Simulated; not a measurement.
**TaN: an energy map of one atom**

This session takes TaN and sets out to map the energy of atom 1 (Ta) over a plane.

Computed with an electronic-structure code (DFT PBEsol, scalar-relativistic, plane waves, PAW, unless a step's input says otherwise).

### 1 The structure to begin with

It takes space group P-6m2 (No. 187, hexagonal). Conventional cell: a = 2.938 Å, b = 2.938 Å, c = 2.883 Å, α = 90.00°, β = 90.00°, γ = 120.00°. Ta (site symmetry -6m2) is surrounded by 6 N at 2.23 Å. N (site symmetry -6m2) has 6 Ta at 2.23 Å in its first shell of neighbours.

Coordinates:

```cif
data_structure
_symmetry_space_group_name_H-M 'P 1'
_symmetry_Int_Tables_number 1
_cell_length_a 2.9380
_cell_length_b 2.9380
_cell_length_c 2.8830
_cell_angle_alpha 90.000
_cell_angle_beta 90.000
_cell_angle_gamma 120.000
_cell_volume 21.55
loop_
_atom_site_label
_atom_site_type_symbol
_atom_site_fract_x
_atom_site_fract_y
_atom_site_fract_z
_atom_site_occupancy
Ta1 Ta 0.33333 0.66667 0.50000 1
N1 N 0.00000 0.00000 0.00000 1
```

No relaxation comes first: the listed cell is the starting point.

### 2 The reference cell

The reference gives a free energy of -10187.6398 eV, pressure -4.87 GPa, largest force 0.000 eV/Å and gap on the mesh none (metal). It was computed beforehand with the settings of the runs below.

### 3 The scan: an energy map of one atom

Atom 1 (Ta) is moved by p along (0.000, 1.000, 0.000) and q along (0.000, 0.000, 1.000) (Å), all else fixed; its images in the other cells move with it. Points alike by symmetry are run once.

### 4 At p = -0.450, q = -0.450

Contents of input.yaml:

```yaml
crystal:
  lattice:
    - [2.9379988584, 0.0, 0.0]
    - [-1.4689994292, 2.5443816477, 0.0]
    - [0.0, 0.0, 2.883]
  atoms:
    - { symbol: Ta, position: [0.2449032033, 0.4898064066, 0.3439125911] }
    - { symbol: "N", position: [0.0, 0.0, 0.0] }
basis:
  ecutwfc: 420
kpoints:
  mp_grid: { grid: [18, 18, 16] }
hamiltonian:
  xc: pbesol
scf:
  occupations: { method: gaussian, width: 0.15 }
output:
  forces: true
  stress: true
  eigenvalues: true
```

Command:

```bash
dft run input.yaml --threads 1 --pin off --max-ram 2560MiB --backend cpu --events-out ev --progress --plain --runs-dir out
```

What it wrote, shortened:

```text
Warning: RAYON_NUM_THREADS=1 ignored (pool sized by the plan → 1); use --threads N
[...]
Pseudopotentials: kind: paw
Pseudopotential: Ta, paw, valence charge 13, recommended cutoff 420 eV (normal), Ta.paw
Pseudopotential: N, paw, valence charge 5, recommended cutoff 420 eV (normal), N.paw
Functional definition: PBEsol
[...]
Crystal: 2 atoms, lattice volume = 21.552 Å³
Basis set: ecut = 420 eV, 405 PW (Γ), exchange–correlation on 40×40×40 points (8 copies of the dense FFT grid, shifted against one another)
Bands: 13, of which v1, the nominal top of the filled ones, is band 9 counted from 1 (8 counted from 0)
Symmetry: 2 space group operations
Space group: Cm (ITA 8), of the structure as read, at distance tolerance 2.8e-5 Å
k-points: 1379 of 5184 (time reversal used)
[...]
SCF iter   1: F=—  HF=-10183.321602 eV  |F-HF|=—  |Δ(HF+E_count)|=         —  Δρ=2.37e-2  dr2=1.11e-1  ethr=1.77e-3  ⟨swp⟩=5.2  Hψ=98179  notcnv=0
[...]
SCF iter   6: F=-10183.296322 eV  HF=-10183.296322 eV  |F-HF|=6.18e-11  |Δ(HF+E_count)|=   8.13e-9  Δρ=1.13e-5  dr2=1.10e-8  ethr=5.56e-10  ⟨swp⟩=6.8  Hψ=87036  notcnv=0
[...]
SCF converged after 6 iterations
Free energy (F): -10183.296322 eV
[...]
E sigma→0 (E₀):  -10183.292584 eV
Entropy (-TS):   -0.007477 eV (-3.738 meV/atom)
Fermi energy:    20.225981 eV
[...]
--- Forces (eV/Å), atoms counted from 1 ---
  atom   1  Ta     0.00000000    14.08757955    12.52379781
  atom   2  N      0.00000000   -14.08764412   -12.52391312
[...]
--- Stress (GPa, compression-positive) ---
        9.094517       0.000000       0.000000
        0.000000     149.834850     105.471267
        0.000000     105.471264     107.626084
  P = ⅓ Tr σ = 88.8518 GPa (888.518 kbar)
--- Band table (eV; the first three rows and the last of 1379) ---
  k-point 0: bands = ["-47.8980", "-15.2514", "-14.1533", "-13.9357", "2.6080", "12.2747", "13.7719", "14.5889", "19.8682", "21.1327", "23.4971", "24.2780", "26.2728"]
[...]
```

Run time: 30 s. Hardware: 1 thread of Intel Xeon Platinum 8259CL at 2.50GHz (Skylake/Cascade Lake), shared host; peak memory 0.79 GiB.

### 5 At p = -0.450, q = 0.000

Changes to input.yaml since step 4:

```diff
@@ -6,3 +6,3 @@
   atoms:
-    - { symbol: Ta, position: [0.2449032033, 0.4898064066, 0.3439125911] }
+    - { symbol: Ta, position: [0.2449032033, 0.4898064066, 0.5] }
     - { symbol: "N", position: [0.0, 0.0, 0.0] }
```

Command:

```bash
dft run input.yaml --threads 1 --pin off --max-ram 2560MiB --backend cpu --events-out ev --progress --plain --runs-dir out
```

What it wrote, shortened:

```text
[...]
SCF converged after 6 iterations
Free energy (F): -10186.175331 eV
[...]
E sigma→0 (E₀):  -10186.173371 eV
Entropy (-TS):   -0.003920 eV (-1.960 meV/atom)
Fermi energy:    20.210590 eV
[...]
--- Forces (eV/Å), atoms counted from 1 ---
  atom   1  Ta     0.00000000     6.48487404     0.00000000
  atom   2  N      0.00000000    -6.48489476     0.00000000
[...]
--- Stress (GPa, compression-positive) ---
        1.662479       0.000000       0.000000
        0.000000      34.043107       0.000000
        0.000000       0.000000      52.316042
  P = ⅓ Tr σ = 29.3405 GPa (293.405 kbar)
--- Band table (eV; the first three rows and the last of 819) ---
  k-point 0: bands = ["-48.1597", "-14.6976", "-14.3683", "-14.2786", "2.3390", "13.8496", "15.1992", "16.2474", "18.2702", "19.9784", "24.3022", "24.6338", "24.7885"]
[...]
```

Wall time 25 s (1 thread of Intel Xeon Platinum 8259CL at 2.50GHz (Skylake/Cascade Lake), shared host); peak memory 0.63 GiB.

### 6 Point p = 0.000, q = -0.450

Changes to input.yaml since step 5:

```diff
@@ -6,3 +6,3 @@
   atoms:
-    - { symbol: Ta, position: [0.2449032033, 0.4898064066, 0.5] }
+    - { symbol: Ta, position: [0.3333333333, 0.6666666667, 0.3439125911] }
     - { symbol: "N", position: [0.0, 0.0, 0.0] }
```

Command:

```bash
dft run input.yaml --threads 1 --pin off --max-ram 2560MiB --backend cpu --events-out ev --progress --plain --runs-dir out
```

What it wrote, shortened:

```text
[...]
SCF converged after 6 iterations
Free energy (F): -10186.081951 eV
[...]
E sigma→0 (E₀):  -10186.079563 eV
Entropy (-TS):   -0.004776 eV (-2.388 meV/atom)
Fermi energy:    20.340856 eV
[...]
--- Forces (eV/Å), atoms counted from 1 ---
  atom   1  Ta     0.00000000     0.00000000     6.85018801
  atom   2  N     -0.00000000     0.00000000    -6.85025320
[...]
--- Stress (GPa, compression-positive) ---
       39.913973       0.000000       0.000000
        0.000000      39.913973       0.000000
        0.000000       0.000000      28.857315
  P = ⅓ Tr σ = 36.2284 GPa (362.284 kbar)
--- Band table (eV; the first three rows and the last of 522) ---
  k-point 0: bands = ["-48.0246", "-14.4574", "-14.2586", "-14.2586", "2.3483", "13.4210", "14.2613", "14.2613", "20.2710", "22.3661", "23.0281", "23.0281", "26.4580"]
[...]
```

It took 12 s on 1 thread of Intel Xeon Platinum 8259CL at 2.50GHz (Skylake/Cascade Lake), shared host; peak memory 0.51 GiB.

### 7 p = 0.450, q = -0.450

Changes to input.yaml since step 6:

```diff
@@ -6,3 +6,3 @@
   atoms:
-    - { symbol: Ta, position: [0.3333333333, 0.6666666667, 0.3439125911] }
+    - { symbol: Ta, position: [0.4217634634, 0.8435269268, 0.3439125911] }
     - { symbol: "N", position: [0.0, 0.0, 0.0] }
```

Command:

```bash
dft run input.yaml --threads 1 --pin off --max-ram 2560MiB --backend cpu --events-out ev --progress --plain --runs-dir out
```

What it wrote, shortened:

```text
Warning: RAYON_NUM_THREADS=1 ignored (pool sized by the plan → 1); use --threads N
[...]
[... 4 set-up lines as earlier in the session ...]
[...]
Crystal: 2 atoms, lattice volume = 21.552 Å³
Basis set: ecut = 420 eV, 405 PW (Γ), exchange–correlation on 40×40×40 points (8 copies of the dense FFT grid, shifted against one another)
Bands: 13, of which v1, the nominal top of the filled ones, is band 9 counted from 1 (8 counted from 0)
[... 2 set-up lines as earlier in the session ...]
k-points: 1379 of 5184 (time reversal used)
[...]
the search or the solves at the SCF's close seem to have found levels that the self-consistency loop had missed (the run counts 1). By its estimate they hold under 1e-12 electrons; where the run keeps them, the occupations were computed again with them
[...]
SCF converged after 6 iterations
Free energy (F): -10184.845375 eV
[...]
E sigma→0 (E₀):  -10184.843573 eV
Entropy (-TS):   -0.003605 eV (-1.803 meV/atom)
Fermi energy:    20.223606 eV
[...]
--- Forces (eV/Å), atoms counted from 1 ---
  atom   1  Ta     0.00000000    -3.75384271     8.09009158
  atom   2  N      0.00000000     3.75386280    -8.09014125
[...]
--- Stress (GPa, compression-positive) ---
       96.230053       0.000000       0.000000
        0.000000      25.882542     -25.982916
        0.000000     -25.982917      61.516363
  P = ⅓ Tr σ = 61.2097 GPa (612.097 kbar)
--- Band table (eV; the first three rows and the last of 1379) ---
  k-point 0: bands = ["-47.9601", "-14.5152", "-14.4897", "-14.0665", "2.3135", "12.9821", "14.7046", "14.9239", "19.3723", "20.6229", "22.2247", "24.5829", "25.8962"]
[...]
```

It took 41 s on 1 thread of Intel Xeon Platinum 8259CL at 2.50GHz (Skylake/Cascade Lake), shared host; peak memory 0.81 GiB.

### 8 p = 0.450, q = 0.000

Changes to input.yaml since step 7:

```diff
@@ -6,3 +6,3 @@
   atoms:
-    - { symbol: Ta, position: [0.4217634634, 0.8435269268, 0.3439125911] }
+    - { symbol: Ta, position: [0.4217634634, 0.8435269268, 0.5] }
     - { symbol: "N", position: [0.0, 0.0, 0.0] }
```

Command:

```bash
dft run input.yaml --threads 1 --pin off --max-ram 2560MiB --backend cpu --events-out ev --progress --plain --runs-dir out
```

What it wrote, shortened:

```text
[...]
SCF converged after 6 iterations
Free energy (F): -10186.662029 eV
[...]
E sigma→0 (E₀):  -10186.659856 eV
Entropy (-TS):   -0.004345 eV (-2.173 meV/atom)
Fermi energy:    20.360933 eV
[...]
--- Forces (eV/Å), atoms counted from 1 ---
  atom   1  Ta     0.00000000    -3.35874264     0.00000000
  atom   2  N      0.00000000     3.35877867     0.00000000
[...]
--- Stress (GPa, compression-positive) ---
       12.048013       0.000000       0.000000
        0.000000       6.895906       0.000000
        0.000000       0.000000      24.036730
  P = ⅓ Tr σ = 14.3269 GPa (143.269 kbar)
--- Band table (eV; the first three rows and the last of 819) ---
  k-point 0: bands = ["-48.2408", "-14.6526", "-14.4054", "-14.3315", "2.2954", "15.2053", "16.4411", "16.4818", "17.1025", "20.3124", "21.2267", "23.4911", "24.4904"]
[...]
```

Wall time 24 s (1 thread of Intel Xeon Platinum 8259CL at 2.50GHz (Skylake/Cascade Lake), shared host); peak memory 0.62 GiB.

### 9 Point p = -0.450, q = -0.225

Changes to input.yaml since step 8:

```diff
@@ -6,3 +6,3 @@
   atoms:
-    - { symbol: Ta, position: [0.4217634634, 0.8435269268, 0.5] }
+    - { symbol: Ta, position: [0.2449032033, 0.4898064066, 0.4219562955] }
     - { symbol: "N", position: [0.0, 0.0, 0.0] }
```

Command:

```bash
dft run input.yaml --threads 1 --pin off --max-ram 2560MiB --backend cpu --events-out ev --progress --plain --runs-dir out
```

What it wrote, shortened:

```text
[...]
SCF converged after 6 iterations
Free energy (F): -10185.456582 eV
[...]
E sigma→0 (E₀):  -10185.454234 eV
Entropy (-TS):   -0.004696 eV (-2.348 meV/atom)
Fermi energy:    20.186956 eV
[...]
--- Forces (eV/Å), atoms counted from 1 ---
  atom   1  Ta     0.00000000     8.45360568     6.47200745
  atom   2  N      0.00000000    -8.45364315    -6.47198901
[...]
--- Stress (GPa, compression-positive) ---
        2.330040       0.000000       0.000000
        0.000000      61.631195      53.880975
        0.000000      53.880985      70.806458
  P = ⅓ Tr σ = 44.9226 GPa (449.226 kbar)
--- Band table (eV; the first three rows and the last of 1379) ---
  k-point 0: bands = ["-48.0748", "-14.8181", "-14.3002", "-14.1784", "2.4150", "13.3677", "14.8248", "15.5758", "19.2988", "19.9038", "24.0133", "24.2760", "25.2048"]
[...]
```

Wall time 30 s (1 thread of Intel Xeon Platinum 8259CL at 2.50GHz (Skylake/Cascade Lake), shared host); peak memory 0.8 GiB.

### 10 Point p = -0.225, q = -0.450

Changes to input.yaml since step 9:

```diff
@@ -6,3 +6,3 @@
   atoms:
-    - { symbol: Ta, position: [0.2449032033, 0.4898064066, 0.4219562955] }
+    - { symbol: Ta, position: [0.2891182683, 0.5782365366, 0.3439125911] }
     - { symbol: "N", position: [0.0, 0.0, 0.0] }
```

Command:

```bash
dft run input.yaml --threads 1 --pin off --max-ram 2560MiB --backend cpu --events-out ev --progress --plain --runs-dir out
```

What it wrote, shortened:

```text
Warning: RAYON_NUM_THREADS=1 ignored (pool sized by the plan → 1); use --threads N
[...]
[... 4 set-up lines as earlier in the session ...]
[...]
Crystal: 2 atoms, lattice volume = 21.552 Å³
Basis set: ecut = 420 eV, 405 PW (Γ), exchange–correlation on 40×40×40 points (8 copies of the dense FFT grid, shifted against one another)
Bands: 13, of which v1, the nominal top of the filled ones, is band 9 counted from 1 (8 counted from 0)
[... 2 set-up lines as earlier in the session ...]
k-points: 1379 of 5184 (time reversal used)
[...]
SCF iter   1: F=—  HF=-10185.515730 eV  |F-HF|=—  |Δ(HF+E_count)|=         —  Δρ=2.30e-2  dr2=1.06e-1  ethr=1.77e-3  ⟨swp⟩=5.6  Hψ=93720  notcnv=0
[...]
SCF iter   6: F=-10185.491018 eV  HF=-10185.491018 eV  |F-HF|=8.35e-10  |Δ(HF+E_count)|=   1.40e-9  Δρ=6.17e-6  dr2=4.23e-9  ethr=4.16e-10  ⟨swp⟩=3.4  Hψ=76957  notcnv=0
[...]
SCF converged after 6 iterations
Free energy (F): -10185.491018 eV
[...]
E sigma→0 (E₀):  -10185.488574 eV
Entropy (-TS):   -0.004889 eV (-2.445 meV/atom)
Fermi energy:    20.231883 eV
[...]
--- Forces (eV/Å), atoms counted from 1 ---
  atom   1  Ta     0.00000000     5.71723146     7.77959867
  atom   2  N      0.00000000    -5.71725223    -7.77962207
[...]
--- Stress (GPa, compression-positive) ---
       18.245911       0.000000       0.000000
        0.000000      79.976933      40.463663
        0.000000      40.463658      44.728553
  P = ⅓ Tr σ = 47.6505 GPa (476.505 kbar)
--- Band table (eV; the first three rows and the last of 1379) ---
  k-point 0: bands = ["-47.9881", "-14.6258", "-14.2619", "-14.1386", "2.3850", "13.1851", "14.0861", "14.4601", "20.2378", "21.5077", "22.8860", "24.0008", "26.1579"]
[...]
```

Wall time 31 s (1 thread of Intel Xeon Platinum 8259CL at 2.50GHz (Skylake/Cascade Lake), shared host); peak memory 0.8 GiB.

### 11 Point p = -0.225, q = 0.000

Changes to input.yaml since step 10:

```diff
@@ -6,3 +6,3 @@
   atoms:
-    - { symbol: Ta, position: [0.2891182683, 0.5782365366, 0.3439125911] }
+    - { symbol: Ta, position: [0.2891182683, 0.5782365366, 0.5] }
     - { symbol: "N", position: [0.0, 0.0, 0.0] }
```

Command:

```bash
dft run input.yaml --threads 1 --pin off --max-ram 2560MiB --backend cpu --events-out ev --progress --plain --runs-dir out
```

What it wrote, shortened:

```text
[...]
SCF converged after 6 iterations
Free energy (F): -10187.288924 eV
[...]
E sigma→0 (E₀):  -10187.288486 eV
Entropy (-TS):   -0.000876 eV (-0.438 meV/atom)
Fermi energy:    20.085440 eV
[...]
--- Forces (eV/Å), atoms counted from 1 ---
  atom   1  Ta     0.00000000     3.22143157     0.00000000
  atom   2  N      0.00000000    -3.22144615     0.00000000
[...]
--- Stress (GPa, compression-positive) ---
       -4.324319       0.000000       0.000000
        0.000000       5.885087       0.000000
        0.000000       0.000000       7.270864
  P = ⅓ Tr σ = 2.9439 GPa (29.439 kbar)
--- Band table (eV; the first three rows and the last of 819) ---
  k-point 0: bands = ["-48.2795", "-14.6646", "-14.3854", "-14.3841", "2.3540", "14.9777", "15.3254", "16.7496", "16.9659", "21.1840", "23.8009", "24.0603", "24.2410"]
[...]
```

Run time: 19 s. Hardware: 1 thread of Intel Xeon Platinum 8259CL at 2.50GHz (Skylake/Cascade Lake), shared host; peak memory 0.61 GiB.

### 12 p = 0.000, q = -0.225

Changes to input.yaml since step 11:

```diff
@@ -6,3 +6,3 @@
   atoms:
-    - { symbol: Ta, position: [0.2891182683, 0.5782365366, 0.5] }
+    - { symbol: Ta, position: [0.3333333333, 0.6666666667, 0.4219562955] }
     - { symbol: "N", position: [0.0, 0.0, 0.0] }
```

Command:

```bash
dft run input.yaml --threads 1 --pin off --max-ram 2560MiB --backend cpu --events-out ev --progress --plain --runs-dir out
```

What it wrote, shortened:

```text
[...]
SCF converged after 6 iterations
Free energy (F): -10187.271141 eV
[...]
E sigma→0 (E₀):  -10187.270689 eV
Entropy (-TS):   -0.000904 eV (-0.452 meV/atom)
Fermi energy:    20.231632 eV
[...]
--- Forces (eV/Å), atoms counted from 1 ---
  atom   1  Ta     0.00000000     0.00000000     3.41413743
  atom   2  N     -0.00000000     0.00000000    -3.41421533
[...]
--- Stress (GPa, compression-positive) ---
        5.248845       0.000000       0.000000
       -0.000000       5.248845       0.000000
        0.000000       0.000000       6.663571
  P = ⅓ Tr σ = 5.7204 GPa (57.204 kbar)
--- Band table (eV; the first three rows and the last of 522) ---
  k-point 0: bands = ["-48.2170", "-14.5936", "-14.3415", "-14.3415", "2.3682", "14.7288", "15.1676", "15.1676", "18.5076", "22.2589", "23.2274", "23.2274", "24.9689"]
[...]
```

Wall time 11 s (1 thread of Intel Xeon Platinum 8259CL at 2.50GHz (Skylake/Cascade Lake), shared host); peak memory 0.53 GiB.

### 13 p = 0.225, q = -0.450

Changes to input.yaml since step 12:

```diff
@@ -6,3 +6,3 @@
   atoms:
-    - { symbol: Ta, position: [0.3333333333, 0.6666666667, 0.4219562955] }
+    - { symbol: Ta, position: [0.3775483984, 0.7550967967, 0.3439125911] }
     - { symbol: "N", position: [0.0, 0.0, 0.0] }
@@ -20 +20,5 @@
   eigenvalues: true
+  write_density: true
+  write_potential: true
+  elf: true
+  volumetric_format: npy
```

Command:

```bash
dft run input.yaml --threads 1 --pin off --max-ram 2560MiB --backend cpu --events-out ev --progress --plain --runs-dir out
```

What it wrote, shortened:

```text
Warning: RAYON_NUM_THREADS=1 ignored (pool sized by the plan → 1); use --threads N
[...]
[... 4 set-up lines as earlier in the session ...]
[...]
Crystal: 2 atoms, lattice volume = 21.552 Å³
Basis set: ecut = 420 eV, 405 PW (Γ), exchange–correlation on 40×40×40 points (8 copies of the dense FFT grid, shifted against one another)
Bands: 13, of which v1, the nominal top of the filled ones, is band 9 counted from 1 (8 counted from 0)
[... 2 set-up lines as earlier in the session ...]
k-points: 1379 of 5184 (time reversal used)
[...]
SCF iter   1: F=—  HF=-10185.699469 eV  |F-HF|=—  |Δ(HF+E_count)|=         —  Δρ=2.24e-2  dr2=1.00e-1  ethr=1.77e-3  ⟨swp⟩=5.5  Hψ=92870  notcnv=0
[...]
SCF iter   6: F=-10185.676211 eV  HF=-10185.676211 eV  |F-HF|=5.57e-10  |Δ(HF+E_count)|=   1.84e-8  Δρ=6.98e-6  dr2=5.15e-9  ethr=5.56e-10  ⟨swp⟩=10.1  Hψ=122602  notcnv=0
[...]
SCF converged after 6 iterations
Free energy (F): -10185.676211 eV
[...]
E sigma→0 (E₀):  -10185.673622 eV
Entropy (-TS):   -0.005178 eV (-2.589 meV/atom)
Fermi energy:    20.316909 eV
[...]
--- Forces (eV/Å), atoms counted from 1 ---
  atom   1  Ta     0.00000000    -3.19287964     7.36339422
  atom   2  N      0.00000000     3.19288963    -7.36346004
[...]
--- Stress (GPa, compression-positive) ---
       68.854560       0.000000       0.000000
        0.000000      24.363465     -21.626667
        0.000000     -21.626665      39.464920
  P = ⅓ Tr σ = 44.2276 GPa (442.276 kbar)
--- Band table (eV; the first three rows and the last of 1379) ---
  k-point 0: bands = ["-48.0029", "-14.4928", "-14.3618", "-14.1532", "2.3454", "13.2837", "14.2327", "14.4917", "20.1168", "21.8452", "22.2394", "24.0835", "26.2097"]
[...]
```

It took 44 s on 1 thread of Intel Xeon Platinum 8259CL at 2.50GHz (Skylake/Cascade Lake), shared host; peak memory 0.78 GiB.

The maps below are laid out on this run's own conventional cell (a, b, c = 5.089, 2.938, 2.883 Å).

Density in a lattice plane of the grid's cell (edges 5.09 and 2.88 Å, at 0.000 of the third edge), which holds Ta and N.

Ten even steps from ' ' (0.09 e/Å³) to '@' (4.44 e/Å³):
```
##**==::..                              ..::==**
++==::..                                  ..::==
::....                                      ....
              ....::....                        
            ..--++**++--..                      
          ..--**@@@@@@##==..                    
          ::++@@@@@@@@@@**::..                  
..      ..::**@@@@##@@@@##--..                ..
::::......::++%%@@@@@@@@++::              ....::
++==--......--**%%%%%%**--..            ....--++
%%##++::......::--====::..              ..::++##
####**--..      ......                  ..--**%%
```
Columns run along the first of these edges and rows up along the second, over one cell in 24 and 12 even steps from the bottom left corner. Atoms in the plane (fractional): Ta at (0.38, 0.34), N at (0.00, 0.00).

ELF in the same plane.

Values, 6 rows by 12 columns:
```
0.68 0.77 0.61 0.31 0.28 0.25 0.16 0.09 0.05 0.11 0.52 0.77
0.61 0.50 0.24 0.16 0.40 0.40 0.13 0.11 0.24 0.22 0.25 0.49
0.16 0.16 0.12 0.55 0.68 0.68 0.62 0.24 0.61 0.56 0.27 0.16
0.50 0.38 0.19 0.68 0.24 0.21 0.73 0.31 0.60 0.57 0.36 0.41
0.69 0.77 0.38 0.46 0.71 0.69 0.45 0.14 0.32 0.32 0.55 0.78
0.00 0.63 0.70 0.22 0.27 0.24 0.11 0.09 0.08 0.17 0.66 0.62
```
Columns run along the first of these edges and rows up along the second, over one cell in 12 and 6 even steps from the bottom left corner. Atoms in the plane (fractional): Ta at (0.38, 0.34), N at (0.00, 0.00).

Both are smooth fields of the valence electrons: close to the nuclei they are not physical.

The highest ELF values outside the cores: 0.82 in the shell around N, 0.6 Å from N; 0.72 between the atoms, 1.6 Å from Ta.

[end of part 1 of 2]
